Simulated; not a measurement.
Molecular dynamics of Na₂WO₄

input.yaml

```yaml
accuracy: low
crystal:
  lattice:
    - [0.0, 4.610519, 4.610519]
    - [4.610519, 0.0, 4.610519]
    - [4.610519, 4.610519, 0.0]
  atoms:
    - { symbol: Na, position: [0.625, 0.625, 0.625] }
    - { symbol: Na, position: [0.125, 0.625, 0.625] }
    - { symbol: Na, position: [0.625, 0.625, 0.125] }
    - { symbol: Na, position: [0.625, 0.125, 0.625] }
    - { symbol: W, position: [0.0, 0.0, 0.0] }
    - { symbol: W, position: [0.25, 0.25, 0.25] }
    - { symbol: O, position: [0.887246, 0.887246, 0.887246] }
    - { symbol: O, position: [0.911738, 0.362754, 0.362754] }
    - { symbol: O, position: [0.887246, 0.887246, 0.338262] }
    - { symbol: O, position: [0.362754, 0.911738, 0.362754] }
    - { symbol: O, position: [0.338262, 0.887246, 0.887246] }
    - { symbol: O, position: [0.362754, 0.362754, 0.362754] }
    - { symbol: O, position: [0.887246, 0.338262, 0.887246] }
    - { symbol: O, position: [0.362754, 0.362754, 0.911738] }
basis:
  ecutwfc: 420.0
kpoints:
  mp_grid: { grid: [2, 2, 2] }
hamiltonian:
  xc: pbesol
scf:
  occupations: { method: fermi_dirac, width: 0.05 }
  lower_state_search: "off"
md:
  timestep: 1
  n_steps: 170
  ensemble: nvt_nose_hoover
  temperature: 500.0
  initial_velocities: maxwell_boltzmann
  seed: 669071
  nose_hoover: { tau: 100.0, chain_length: 3 }
```

Command:

```bash
$ dft run input.yaml --threads 1 --pin off --max-ram 3072MiB --backend cpu --events-out ev --progress --plain --runs-dir out
```

It starts from an unrelaxed structure (largest force component 0.29 eV/Å).

Output, in part (step lines):

```
md step     0: t =     0.00 fs  T =   500.0 K  F+E_penalty+E_count = -30913.23501134 eV  E_kin = 0.840190 eV  conserved = -30912.39482135 eV  (9 SCF iters)
md step     1: t =     1.00 fs  T =   498.4 K  F+E_penalty+E_count = -30913.23240651 eV  E_kin = 0.837557 eV  conserved = -30912.39484912 eV  (8 SCF iters)
md step     2: t =     2.00 fs  T =   491.0 K  F+E_penalty+E_count = -30913.21996635 eV  E_kin = 0.825134 eV  conserved = -30912.39483359 eV  (8 SCF iters)
md step     3: t =     3.00 fs  T =   478.1 K  F+E_penalty+E_count = -30913.19807619 eV  E_kin = 0.803313 eV  conserved = -30912.39476832 eV  (8 SCF iters)
md step     4: t =     4.00 fs  T =   460.2 K  F+E_penalty+E_count = -30913.16790708 eV  E_kin = 0.773271 eV  conserved = -30912.39465200 eV  (9 SCF iters)
md step     5: t =     5.00 fs  T =   438.6 K  F+E_penalty+E_count = -30913.13142493 eV  E_kin = 0.736972 eV  conserved = -30912.39449081 eV  (4 SCF iters)
md step     6: t =     6.00 fs  T =   414.8 K  F+E_penalty+E_count = -30913.09128184 eV  E_kin = 0.697059 eV  conserved = -30912.39429975 eV  (3 SCF iters)
md step     7: t =     7.00 fs  T =   390.7 K  F+E_penalty+E_count = -30913.05056818 eV  E_kin = 0.656603 eV  conserved = -30912.39410271 eV  (3 SCF iters)
[... lines left out ...]
md step   169: t =   169.00 fs  T =   396.2 K  F+E_penalty+E_count = -30912.66490658 eV  E_kin = 0.665826 eV  conserved = -30912.39397365 eV  (3 SCF iters)
md step   170: t =   170.00 fs  T =   378.6 K  F+E_penalty+E_count = -30912.63269628 eV  E_kin = 0.636147 eV  conserved = -30912.39376715 eV  (9 SCF iters)
```

The steps, from the saved trajectory:

```tsv
time (fs)	T (K)	potential energy less start (eV)	conserved less start (meV/atom)
0.0	500	0.000	0.00
5.0	439	0.104	0.02
10.0	334	0.281	0.08
15.0	314	0.314	0.03
20.0	270	0.391	0.02
25.0	160	0.578	0.07
30.0	115	0.657	0.08
35.0	172	0.563	0.05
40.0	246	0.445	0.02
45.0	253	0.442	0.04
50.0	250	0.458	0.07
55.0	312	0.364	0.02
60.0	328	0.352	0.03
65.0	283	0.445	0.06
70.0	258	0.501	0.06
75.0	265	0.504	0.06
80.0	291	0.477	0.05
85.0	305	0.471	0.04
90.0	286	0.521	0.06
95.0	290	0.532	0.06
100.0	317	0.505	0.05
105.0	322	0.515	0.04
110.0	282	0.601	0.05
115.0	232	0.699	0.09
120.0	273	0.643	0.07
125.0	347	0.533	0.02
130.0	323	0.591	0.06
135.0	296	0.649	0.10
140.0	364	0.548	0.06
145.0	426	0.459	0.03
150.0	386	0.541	0.05
155.0	316	0.672	0.11
160.0	368	0.595	0.07
165.0	436	0.492	0.02
170.0	379	0.602	0.08
```

All steps were run. The conserved energy stayed within 0.12 meV per atom of its start (net change 0.075 meV per atom), so the integration is sound. The mean temperature of the second half is 34 % below the set value. A run of 0.17 ps of so small a system gives no equilibrium averages. Limits of this set-up: coarse k mesh, low accuracy level.

Mean squared displacements from the first frame to the last, about the centre of mass: Na 0.03 Å², W 0.01 Å², O 0.04 Å².

Last frame:

```xyz
14
Lattice="0.0000 4.6105 4.6105 4.6105 0.0000 4.6105 4.6105 4.6105 0.0000" Properties=species:S:1:pos:R:3
Na 5.519 5.807 5.734
Na 5.701 3.490 3.640
Na 3.509 3.397 5.730
Na 3.436 5.745 3.406
W 0.081 0.044 -0.008
W 2.242 2.248 2.292
O 8.180 8.283 8.285
O 3.145 5.744 5.891
O 5.660 5.625 8.093
O 5.965 3.491 5.893
O 8.352 5.577 5.798
O 3.468 3.227 3.217
O 5.785 8.307 5.614
O 5.753 6.001 3.462
```

Run time: 6.9 min on 1 thread of Intel(R) Xeon(R) Platinum 8488C (Sapphire Rapids), on a shared host, peak memory 0.58 GiB.
